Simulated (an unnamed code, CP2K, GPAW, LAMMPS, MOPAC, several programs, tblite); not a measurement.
# NaF (Villiaumite) from cheap methods to r2SCAN, part 2 of 2

NaF (Villiaumite) is computed with 12 methods, from the cheapest up to r2SCAN.

Several programs; a static lattice, no spin polarisation.

### 6 GFN2-xTB (tight binding, tblite 0.8.0)

run.py reads:

```python
import json
from ase import Atoms
from ase.build import make_supercell
from ase.units import Bohr, GPa, Hartree
from tblite.interface import Calculator

atoms = Atoms(['Na', 'F'],
              cell=[[0.0, 2.29724178, 2.29724178], [2.29724178, 0.0, 2.29724178], [2.29724178, 2.29724178, 0.0]],
              scaled_positions=[[0.0, 0.0, 0.0], [0.5, 0.5, 0.5]],
              pbc=True)
cluster = make_supercell(atoms, [[-2, 2, 2], [2, -2, 2], [2, 2, -2]])
calc = Calculator('GFN2-xTB', cluster.numbers, cluster.positions / Bohr, lattice=cluster.cell[:] / Bohr, periodic=cluster.pbc)
calc.set('temperature', 0.02 / Hartree)
calc.set('max-iter', 150)
res = calc.singlepoint()
levels = res.get('orbital-energies') * Hartree
nv = round(res.get('orbital-occupations').sum() / 2)
cells = len(cluster) // len(atoms)
out = {'energy_per_cell': res.get('energy') * Hartree / cells, 'homo': levels[nv - 1], 'lumo': levels[nv],
       'stress': (-res.get('virial') * Hartree / cluster.get_volume() / GPa).tolist(), 'charges': res.get('charges')[:len(atoms)].tolist(), 'electrons': 2 * nv / cells}
json.dump(out, open('results.json', 'w'))
for key, value in out.items():
    print(key, value)
```

Run with:

```sh
$ python run.py
```

Output:

```text
------------------------------------------------------------
  cycle        total energy    energy error   density error
------------------------------------------------------------
      1     -154.3329166184  -1.5452313E+02   3.2178239E-01
      2     -156.9675331002  -2.6346165E+00   1.6774225E-01
      3     -156.0555101731   9.1202293E-01   1.4964210E-01
      4     -158.1789424373  -2.1234323E+00   6.1068574E-02
      5     -158.3207390230  -1.4179659E-01   1.0536555E-02
      6     -158.3326173787  -1.1878356E-02   1.3611436E-03
      7     -158.3324125028   2.0487593E-04   1.7282066E-03
      8     -158.3323298601   8.2642666E-05   2.0552362E-03
      9     -158.3325546154  -2.2475533E-04   1.1496543E-03
     10     -158.3326544919  -9.9876484E-05   1.8058774E-04
     11     -158.3326569653  -2.4733642E-06   4.4254568E-06
     12     -158.3326569651   1.8690116E-10   2.9937081E-06
------------------------------------------------------------

energy_per_cell -134.63909527939674
homo -14.373251498574854
lumo -12.26020330318153
stress [[22.37126481648588, -7.628288972026644e-14, -4.2970732503615015e-15], [-7.628374121265766e-14, 22.37126481648777, 1.940382475069662e-13], [-4.2839943402250396e-15, 1.9403371264118346e-13, 22.3712648164868]]
charges [0.5382612059291139, -0.5382517644320015]
electrons 8.0
```

Gap 2.11 eV; pressure 22.4 GPa. The 64 atoms of the cluster fold only a few k-points onto the zone centre, so gap and energy may not be converged in the cluster's size.

Further single points at scaled volumes (the reference cell, shape and fractional coordinates held; logs not shown):

```tsv
volume (Å³/atom)	energy (meV/atom, from the lowest)
10.67	418.5
11.40	287.3
12.12	177.2
12.85	82.7
13.58	0.0
```

The lowest point lies at the end of the range, so no fit is made.

### 7 PBE/single-zeta (small basis, GPAW 26.7.0)

A small atomic basis brings errors of its own in gap and pressure, and the grid adds noise to the pressure.

run.py reads:

```python
import json
from ase import Atoms
from gpaw import GPAW, PW, FermiDirac

atoms = Atoms(['Na', 'F'],
              cell=[[0.0, 2.29724178, 2.29724178], [2.29724178, 0.0, 2.29724178], [2.29724178, 2.29724178, 0.0]],
              scaled_positions=[[0.0, 0.0, 0.0], [0.5, 0.5, 0.5]],
              pbc=True)
calc = GPAW(mode='lcao', basis='sz(dzp)', h=0.2, xc='PBE', kpts={'size': (6, 6, 6), 'gamma': True},
            occupations=FermiDirac(0.02), maxiter=100, legacy_gpaw=True, txt='gpaw.txt')
atoms.calc = calc
res = {'energy': atoms.get_potential_energy(force_consistent=True)}
res['electrons'] = calc.get_number_of_electrons()
res['k'] = calc.get_ibz_k_points().tolist()
res['levels'] = [calc.get_eigenvalues(kpt=i).tolist() for i in range(len(res['k']))]
points = [[0.0, 0.0, 0.0], [0.5, 0.0, 0.5], [0.625, 0.25, 0.625], [0.375, 0.375, 0.75], [0.5, 0.5, 0.5], [0.5, 0.25, 0.75]]
bands = calc.fixed_density(kpts=points, symmetry='off', txt='bands.txt')
res['points'] = [bands.get_eigenvalues(kpt=i).tolist() for i in range(len(points))]
json.dump(res, open('results.json', 'w'))
print('free energy (eV):', round(res['energy'], 5))
```

Run with:

```sh
$ python run.py
```

Output, cut to the lines that bear on the results:

```text
[...]
    cutoffs:
[...]
  Total Charge: 0.000000
[...]
Number of atoms: 2
[...]
Number of bands in calculation: 11
Number of valence electrons: 14
[...]
iter:   1    -7.142865        c
[...]
iter:   7    -6.755423c       c -4.37c
Converged after 7 iterations.
Dipole moment: (-0.481499, -0.481499, -0.481499) |e|*Ang
Energy contributions relative to reference atoms: (reference = -7132.691283)
Kinetic:        +24.572299
Potential:      -21.879085
External:        +0.000000
XC:             -10.669170
Entropy (-ST):   -0.000000
Local:           +1.220534
SIC:             +0.000000
--------------------------
Free energy:     -6.755423
Extrapolated:    -6.755423
[...]
 Kpt  Band  Eigenvalues  Occupancy
  0     5     -0.87663    2.00000
  0     6     -0.87324    2.00000
  0     7      5.13514    0.00000
  0     8     26.55524    0.00000
  1     5     -1.01330    2.00000
  1     6     -1.01123    2.00000
  1     7      6.31792    0.00000
  1     8     21.11151    0.00000
Fermi level: 0.71879
Gap: 6.008 eV
Transition (v -> c):
  (s=0, k=0, n=6, [0.00, 0.00, 0.00]) -> (s=0, k=0, n=7, [0.00, 0.00, 0.00])
No difference between direct/indirect transitions
free energy (eV): -6.75542
```

Gap 6.01 eV.

### 8 PBE (plane waves, the unnamed code)

input.yaml reads:

```yaml
crystal:
  lattice:
    - [0.0, 2.2972417837, 2.2972417837]
    - [2.2972417837, 0.0, 2.2972417837]
    - [2.2972417837, 2.2972417837, 0.0]
  atoms:
    - { symbol: Na, position: [0.0, 0.0, 0.0] }
    - { symbol: F, position: [0.5, 0.5, 0.5] }
kpoints:
  mp_grid: { grid: [10, 10, 10] }
  band_path:
    path:
      - [0.0, 0.0, 0.0]
      - [0.5, 0.0, 0.5]
      - [0.625, 0.25, 0.625]
      - [0.375, 0.375, 0.75]
      - [0.5, 0.5, 0.5]
      - [0.5, 0.25, 0.75]
    npoints: 1
hamiltonian:
  xc: pbe
scf:
  occupations: { method: fixed }
  n_extra_bands: 4
output:
  forces: true
  stress: true
  eigenvalues: true
```

Run with:

```sh
$ dft run input.yaml --threads 2 --pin off --max-ram 3686MiB --backend cpu --events-out ev --progress --plain --runs-dir out
```

Output, cut to the lines that bear on the results:

```text
Warning: RAYON_NUM_THREADS=2 ignored (pool sized by the plan → 2); use --threads N
scf.n_extra_bands = 4 over 8 filled bands (N_el = 16.0): the run solves 12 bands
[...]
Pseudopotentials: kind: paw
Pseudopotential: Na, paw, valence charge 9, recommended cutoff 420 eV (normal), Na.paw
Pseudopotential: F, paw, valence charge 7, recommended cutoff 420 eV (normal), F.paw
Functional definition: PBE
[...]
Crystal: 2 atoms, lattice volume = 24.247 Å³
Basis set: ecut = 420 eV, 459 PW (Γ), exchange–correlation on 48×48×48 points (8 copies of the dense FFT grid, shifted against one another)
Bands: 12, of which v1, the nominal top of the filled ones, is band 8 counted from 1 (7 counted from 0)
Symmetry: 48 space group operations
Space group: Fm-3m (ITA 225), of the structure as read, at distance tolerance 2.9e-5 Å
k-points: 47 of 1000
[...]
SCF iter   1: F=—  HF=-2297.413288 eV  |F-HF|=—  |Δ(HF+E_count)|=         —  Δρ=8.01e-4  dr2=1.05e-4  ethr=1.77e-3  ⟨swp⟩=4.7  Hψ=2752  notcnv=0  defer=87
[...]
SCF iter   6: F=-2297.412909 eV  HF=-2297.412909 eV  |F-HF|=3.65e-8  |Δ(HF+E_count)|=   1.10e-7  Δρ=1.56e-5  dr2=4.09e-8  ethr=6.25e-10  ⟨swp⟩=4.6  Hψ=2574  notcnv=0
[...]
NSCF: frozen V_eff on 6 k-points
SCF converged after 6 iterations
Free energy (F): -2297.412909 eV
[...]
E sigma→0 (E₀):  -2297.412909 eV
Fermi energy:    1.216125 eV
[...]
--- Forces (eV/Å), atoms counted from 1 ---
  atom   1  Na    -0.00000000    -0.00000000     0.00000000
  atom   2  F      0.00000000    -0.00000000     0.00000000
[...]
--- Stress (GPa, compression-positive) ---
        3.606262       0.000000      -0.000000
        0.000000       3.606262      -0.000000
       -0.000000       0.000000       3.606262
  P = ⅓ Tr σ = 3.6063 GPa (36.063 kbar)
--- Band table (eV; the first three rows and the last of 47) ---
  k-point 0: bands = ["-45.7948", "-17.9887", "-17.6547", "-17.6547", "-17.6547", "1.2161", "1.2161", "1.2161", "7.6720", "20.3882", "20.3882", "20.3882"]
[...]
```

Wall time 0.5 s (2 threads of Intel Xeon 6975P-C (Granite Rapids), shared host); peak memory 0.29 GiB.

Gap 6.46 eV; pressure 3.6 GPa.

An earlier relaxation at this level, not shown, gives 12.97 Å³ an atom.

Further single points at scaled volumes (its own cell, shape and fractional coordinates held; logs not shown):

```tsv
volume (Å³/atom)	energy (meV/atom, from the lowest)
12.20	7.5
12.58	1.8
12.97	0.0
13.36	1.4
13.75	5.6
```

A third-order Birch-Murnaghan fit gives V₀ = 12.99 Å³ an atom and B₀ = 45 GPa, with shape and fractional coordinates held.

### 9 r2SCAN (plane waves, the unnamed code)

input.yaml: that of step 8 with these lines changed.

```diff
@@ -20,3 +20,3 @@
 hamiltonian:
-  xc: pbe
+  xc: r2scan
 scf:
```

Run with:

```sh
$ dft run input.yaml --threads 2 --pin off --max-ram 3686MiB --backend cpu --events-out ev --progress --plain --runs-dir out
```

Output, cut to the lines that bear on the results:

```text
Warning: RAYON_NUM_THREADS=2 ignored (pool sized by the plan → 2); use --threads N
scf.n_extra_bands = 4 over 8 filled bands (N_el = 16.0): the run solves 12 bands
[...]
Pseudopotentials: kind: paw
Pseudopotential: Na, paw, valence charge 9, recommended cutoff 500 eV (meta_gga), Na.paw
Pseudopotential: F, paw, valence charge 7, recommended cutoff 500 eV (meta_gga), F.paw
Functional definition: r2SCAN
[...]
Crystal: 2 atoms, lattice volume = 24.247 Å³
Basis set: ecut = 500 eV, 609 PW (Γ), exchange–correlation on 96×96×96 points (64 copies of the dense FFT grid, shifted against one another)
Bands: 12, of which v1, the nominal top of the filled ones, is band 8 counted from 1 (7 counted from 0)
Symmetry: 48 space group operations
Space group: Fm-3m (ITA 225), of the structure as read, at distance tolerance 2.9e-5 Å
k-points: 47 of 1000
[...]
SCF iter   1: F=—  HF=-2301.341582 eV  |F-HF|=—  |Δ(HF+E_count)|=         —  Δρ=9.65e-3  dr2=1.38e-2  dr2_τ=2.77e-2  ethr=1.77e-3  ⟨swp⟩=4.7  Hψ=2899  notcnv=0  defer=88
[...]
SCF iter   6: F=-2301.372755 eV  HF=-2301.372755 eV  |F-HF|=1.17e-9  |Δ(HF+E_count)|=   1.23e-7  Δρ=4.99e-6  dr2=2.20e-9  dr2_τ=5.34e-10  ethr=2.54e-10  ⟨swp⟩=3.9  Hψ=2796  notcnv=0
[...]
NSCF: frozen V_eff on 6 k-points
SCF converged after 6 iterations
Free energy (F): -2301.372755 eV
[...]
E sigma→0 (E₀):  -2301.372755 eV
Fermi energy:    0.574783 eV
[...]
--- Forces (eV/Å), atoms counted from 1 ---
  atom   1  Na    -0.00000000    -0.00000000     0.00000000
  atom   2  F      0.00000000    -0.00000000    -0.00000000
[...]
--- Stress (GPa, compression-positive) ---
       -0.001107       0.000000       0.000000
        0.000000      -0.001107      -0.000000
       -0.000000       0.000000      -0.001107
  P = ⅓ Tr σ = -0.0011 GPa (-0.011 kbar)
--- Band table (eV; the first three rows and the last of 47) ---
  k-point 0: bands = ["-48.3705", "-19.7580", "-18.7381", "-18.7381", "-18.7381", "0.5748", "0.5748", "0.5748", "7.8558", "20.8346", "20.8346", "20.8346"]
[...]
```

Run time: 0.86 s. Hardware: 2 threads of Intel Xeon 6975P-C (Granite Rapids), shared host; peak memory 0.38 GiB.

Gap 7.28 eV; pressure 0.0 GPa.

An earlier relaxation at this level, not shown, gives 12.12 Å³ an atom.

Further single points at scaled volumes (its own cell, shape and fractional coordinates held; logs not shown):

```tsv
volume (Å³/atom)	energy (meV/atom, from the lowest)
11.40	8.3
11.76	2.0
12.12	0.0
12.49	1.7
12.85	6.6
```

A third-order Birch-Murnaghan fit gives V₀ = 12.12 Å³ an atom and B₀ = 54 GPa, with shape and fractional coordinates held.

### 10 All methods side by side

Run the same way but not shown above: PM7, PBE/DZVP, PBE/SZV, coarse PBE, GLLB-SC.

Gap and time are those of the single point on the reference cell; the volume comes from each method's relaxation, or else from its energy curve; the modulus is at fixed shape. Times are rough (shared host). GLLB-SC's gap includes its derivative discontinuity.

```tsv
method	kind	gap (eV)	volume (Å³/atom)	B₀ (GPa)	atoms computed	CPU time
ffield.eim	force field	–	12.27	172	2	–
PM6	semi-empirical	14.72	–	–	64	–
PM7	semi-empirical	15.40	12.53	101	64	–
GFN1-xTB (tblite)	tight binding	2.05	–	–	64	–
GFN2-xTB (tblite)	tight binding	2.11	–	–	64	–
PBE/DZVP	small basis	6.58	13.04	39	2	–
PBE/single-zeta	small basis	6.01	–	–	2	–
PBE/SZV	small basis	4.48	12.98	52	2	–
coarse PBE	low cutoff and mesh	6.62	–	–	2	0.4 s
GLLB-SC	model potential	12.44	–	–	2	–
PBE	plane waves	6.46	12.97	45	2	0.82 s
r2SCAN	plane waves	7.28	12.12	54	2	1.5 s
```

### 11 Summary of results

What follows sums up all 2 parts.

| quantity | value |
| --- | --- |
| r2SCAN | gap 7.28 eV, 12.12 Å³/atom, B₀ 54 GPa |
| gap: nearest and farthest of the other methods | coarse PBE (-0.66 eV), PM7 (+8.12 eV) |
| volume: nearest and farthest of the other methods | ffield.eim (+1.2 %), PBE/DZVP (+7.6 %) |
| bulk modulus: nearest and farthest of the other methods | PBE/SZV (-5 %), ffield.eim (+218 %) |

In words: Among the 9 methods compared for the gap (full PBE left aside), coarse PBE is nearest to r2SCAN and PM7 farthest. Among the 4 methods compared for the volume (full PBE left aside), ffield.eim is nearest to r2SCAN and PBE/DZVP farthest. For the bulk modulus, of the 4 methods compared (full PBE left aside), PBE/SZV comes nearest to r2SCAN and ffield.eim is farthest. A minimal basis or a coarse cutoff and mesh shifts results by its own error, so closeness to r2SCAN can be chance. Cluster runs see only the k-points that fold onto the zone centre, so their gaps can miss the band edges. GLLB-SC is compared with its derivative discontinuity added. No volume is given for PM6, GFN1-xTB (tblite), GFN2-xTB (tblite), PBE/single-zeta, coarse PBE, which can hide a larger miss. r2SCAN is a yardstick, not the truth: it usually gives gaps below the measured ones.
